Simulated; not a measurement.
# BeBH (triplet): wave-function methods side by side at distance B1–Be2 = 3.362 Å, cc-pVDZ, part 2 of 2

Gaussian basis; cc-pVDZ, core rule «outside noble gas», up to 2 orbitals frozen.

### 11 CASSCF and MRCISD+Q, 6 electrons in 9 orbitals

in.yaml reads:

```yaml
crystal:
  periodic: [false, false, false]
  atoms:
    - {symbol: B, position_ang: [0.000000, 0.000000, -0.724202]}
    - {symbol: Be, position_ang: [0.000000, 0.000000, 2.637798]}
    - {symbol: H, position_ang: [0.000000, 0.000000, -1.913597]}
basis:
  gaussian: {orbitals: cc-pVDZ}
magnetization: {spin_polarized: false, initial_magnetization: 2}
correlation: {method: fic_mrcisd_q, electrons: outside_noble_gas, active_space: {window: {electrons: 6, orbitals: 9}, shells: [{species: B, l: s, shell: 2}, {species: B, l: p, shell: 2}, {species: Be, l: s, shell: 2}, {species: Be, l: p, shell: 2}, {species: H, l: s, shell: 1}]}}
```

The run is started by

```console
> dft run in.yaml --threads 1 --pin off --events-out ev --progress --plain --max-ram 2393MiB
```

The program printed, shortened:

```text
Functional definition: HF
  name "HF"
  cite "Fock, Z. Phys. 61, 126 (1930) doi:10.1007/BF01340294"
  parent pbe
[...]
571 factors; integrals over basis functions are off by at most 2.1e-7 eV
[...]
mean field -1079.77633452 eV, -39.6810483949 hartree, gradient 2.3e-6 eV, S^2 2.000000; 5 other end points of the search recorded, 0 dependent functions left out
reference -1079.77633452 eV, -39.6810483949 hartree; 6, 4 occupied and 27, 29 virtual orbitals, 571 factors
state -1081.56512596 eV, -39.7467852678 hartree
contracted CI cycle   1: correlation 0.00000000 eV, 0.0000000000 hartree, residual 6.96e0 eV
contracted CI cycle   2: correlation -0.94474295 eV, -0.0347186631 hartree, residual 1.75e0 eV
contracted CI cycle   3: correlation -0.99902299 eV, -0.0367134178 hartree, residual 4.05e-1 eV
contracted CI cycle   4: correlation -1.00232617 eV, -0.0368348073 hartree, residual 1.29e-1 eV
contracted CI cycle   5: correlation -1.00262506 eV, -0.0368457913 hartree, residual 3.69e-2 eV
contracted CI cycle   6: correlation -1.00265264 eV, -0.0368468048 hartree, residual 1.24e-2 eV
contracted CI cycle   7: correlation -1.00265533 eV, -0.0368469037 hartree, residual 4.30e-3 eV
contracted CI cycle   8: correlation -1.00265561 eV, -0.0368469142 hartree, residual 1.47e-3 eV
contracted CI cycle   9: correlation -1.00265565 eV, -0.0368469155 hartree, residual 5.30e-4 eV
state -1081.56512596 eV, -39.7467852678 hartree; corrected -1082.59269946 eV, -39.7845478975 hartree
Total energy: -1082.59269946 eV, -39.7845478975 hartree
Checks for a lower state left out: starts, orbital_swaps
```

It took 4.4 s on 1 thread of Arm Neoverse V1, shared host; peak memory 0.33 GiB.

From the report: 1,760 determinants; active occupations 1.97, 1.81, 1.00, 1.00, 0.07, 0.07, 0.06, 0.02, 0.01.

### 12 CASSCF and NEVPT2, 6 electrons in 9 orbitals

in.yaml reads:

```yaml
crystal:
  periodic: [false, false, false]
  atoms:
    - {symbol: B, position_ang: [0.000000, 0.000000, -0.724202]}
    - {symbol: Be, position_ang: [0.000000, 0.000000, 2.637798]}
    - {symbol: H, position_ang: [0.000000, 0.000000, -1.913597]}
basis:
  gaussian: {orbitals: cc-pVDZ}
magnetization: {spin_polarized: false, initial_magnetization: 2}
correlation: {method: sc_nevpt2, electrons: outside_noble_gas, active_space: {window: {electrons: 6, orbitals: 9}, shells: [{species: B, l: s, shell: 2}, {species: B, l: p, shell: 2}, {species: Be, l: s, shell: 2}, {species: Be, l: p, shell: 2}, {species: H, l: s, shell: 1}]}}
```

Launched as before.

The program printed, shortened:

```text
Functional definition: HF
  name "HF"
  cite "Fock, Z. Phys. 61, 126 (1930) doi:10.1007/BF01340294"
  parent pbe
[...]
571 factors; integrals over basis functions are off by at most 2.1e-7 eV
[...]
mean field -1079.77633452 eV, -39.6810483949 hartree, gradient 2.3e-6 eV, S^2 2.000000; 5 other end points of the search recorded, 0 dependent functions left out
reference -1079.77633452 eV, -39.6810483949 hartree; 6, 4 occupied and 27, 29 virtual orbitals, 571 factors
state -1081.56512596 eV, -39.7467852678 hartree
state -1081.56512596 eV, -39.7467852678 hartree; corrected -1082.25633065 eV, -39.7721865718 hartree
Total energy: -1082.25633065 eV, -39.7721865718 hartree
Checks for a lower state left out: starts, orbital_swaps
```

It took 2.8 s on 1 thread of Arm Neoverse V1, shared host.

From the report: 1,760 determinants; active occupations 1.97, 1.81, 1.00, 1.00, 0.07, 0.07, 0.06, 0.02, 0.01.

### 13 Full CI

in.yaml reads:

```yaml
crystal:
  periodic: [false, false, false]
  atoms:
    - {symbol: B, position_ang: [0.000000, 0.000000, -0.724202]}
    - {symbol: Be, position_ang: [0.000000, 0.000000, 2.637798]}
    - {symbol: H, position_ang: [0.000000, 0.000000, -1.913597]}
basis:
  gaussian: {orbitals: cc-pVDZ}
magnetization: {spin_polarized: false, initial_magnetization: 2}
correlation: {method: fci, electrons: outside_noble_gas}
```

Launched as before.

The program printed, shortened:

```text
Functional definition: HF
  name "HF"
  cite "Fock, Z. Phys. 61, 126 (1930) doi:10.1007/BF01340294"
  parent pbe
[...]
571 factors; integrals over basis functions are off by at most 2.1e-7 eV
[...]
mean field -1079.77633452 eV, -39.6810483949 hartree, gradient 2.3e-6 eV, S^2 2.000000; 5 other end points of the search recorded, 0 dependent functions left out
[...]
2 core orbitals not correlated: weight in the atoms' cores, before any rotation towards them, 1.000 or more for the frozen orbitals, at most 0.000 for the correlated occupied ones
reference -1079.77633452 eV, -39.6810483949 hartree; 4, 2 occupied and 27, 29 virtual orbitals, 571 factors
state -1082.63531392 eV, -39.7861139501 hartree
Total energy: -1082.63531392 eV, -39.7861139501 hartree
```

Wall time 52 s (1 thread of Arm Neoverse V1, shared host); peak memory 0.69 GiB.

From the report: 5,050,836 determinants, symmetry B1.

### 14 Natural occupations

Natural occupations of the FCI state about the gap (report; correlated orbitals 1 to 10): 1.950, 1.816, 0.990, 0.986, 0.064, 0.060, 0.058, 0.019, 0.018, 0.007. The count of effectively unpaired electrons, Σ n²(2 − n)², is 2.17; a single determinant of this spin has 2.

### 15 All levels against the top one

The yardstick is full CI for this spin, exact in this basis with these frozen cores. Rows without a time come out of other runs: HF, MP2 and CCSD of CCSD(T), CCSDT of CCSDT(Q), CASSCF and MRCISD of the multireference runs. The times of RCCSD(T), UCCSD(T) include forces.

Differences are taken before rounding.

| method | energy from the lowest RHF (meV) | from FCI (meV) | time |
| --- | --- | --- | --- |
| RHF | 0.0 | +2859.0 |  |
| UHF | -152.3 | +2706.7 |  |
| RMP2 | -1881.7 | +977.3 |  |
| UMP2 | -1813.1 | +1045.9 |  |
| CISD | -2639.0 | +220.0 | 0.81 s |
| RCCSD | -2805.4 | +53.6 |  |
| UCCSD | -2806.6 | +52.3 |  |
| RCCSD(T) | -2841.1 | +17.8 | 1.8 s |
| UCCSD(T) | -2841.5 | +17.5 | 2.6 s |
| BCCD(T) | -2841.2 | +17.8 | 1.4 s |
| RCCSDT | -2857.7 | +1.3 |  |
| UCCSDT | -2857.5 | +1.4 |  |
| RCCSDT(Q) | -2858.7 | +0.3 | 5.5 s |
| UCCSDT(Q) | -2858.8 | +0.2 | 6.5 s |
| CASSCF pair | -504.9 | +2354.0 |  |
| NEVPT2 pair | -1950.3 | +908.7 | 0.76 s |
| CASSCF valence | -1788.8 | +1070.2 |  |
| NEVPT2 valence | -2480.0 | +379.0 | 2.8 s |
| MRCISD valence | -2791.5 | +67.5 |  |
| MRCISD+Q valence | -2816.4 | +42.6 | 4.4 s |
| FCI | -2859.0 | 0 | 52 s |

Among the levels timed on like hardware and quicker than the yardstick, those that no quicker one beats, quickest first: NEVPT2 pair (0.76 s, +908.7 meV); CISD (0.81 s, +220.0 meV); BCCD(T) (1.4 s, +17.8 meV); UCCSD(T) (2.6 s, +17.5 meV); RCCSDT(Q) (5.5 s, +0.3 meV); UCCSDT(Q) (6.5 s, +0.2 meV).

Not comparable, so not listed: CASSCF and MRCISD+Q, 4 electrons in 4 orbitals (they don't share determinant, frozen orbitals or solution with the rows shown, or repeat one).

### 16 What came out

This closing draws on all 2 parts.

| quantity | value |
| --- | --- |
| FCI below the RHF energy | -2.8590 eV |
| RMP2 from FCI | +977.3 meV |
| UMP2 from FCI | +1045.9 meV |
| RCCSD from FCI | +53.6 meV |
| RCCSD(T) from FCI | +17.8 meV |
| UCCSD(T) from FCI | +17.5 meV |
| RCCSDT(Q) from FCI | +0.3 meV |
| UCCSDT(Q) from FCI | +0.2 meV |
| NEVPT2 pair from FCI | +908.7 meV |
| NEVPT2 valence from FCI | +379.0 meV |
| MRCISD+Q valence from FCI | +42.6 meV |
| levels within 1 kcal/mol (43 meV) | RCCSD(T), UCCSD(T), BCCD(T), RCCSDT, UCCSDT, RCCSDT(Q), UCCSDT(Q), MRCISD+Q valence |
| T1 diagnostic | 0.034 |
| effectively unpaired electrons | 2.17 |

What this shows: RCCSD(T) misses by +17.8 meV, 0.6 % of the correlation energy. One determinant dominates. Of the multireference levels listed MRCISD+Q valence comes nearest in total energy (+42.6 meV), which doesn't show that its space is the better one. These misses are within one basis, not against nature; the frozen cores of restricted and unrestricted runs differ, which can shift their rows.

UCCSDT(Q) reaches 0.2 meV from the reference in 6.5 s, where FCI took 52 s; the quickest level in the cost chart, NEVPT2 pair, takes 0.76 s and misses by 908.7 meV.
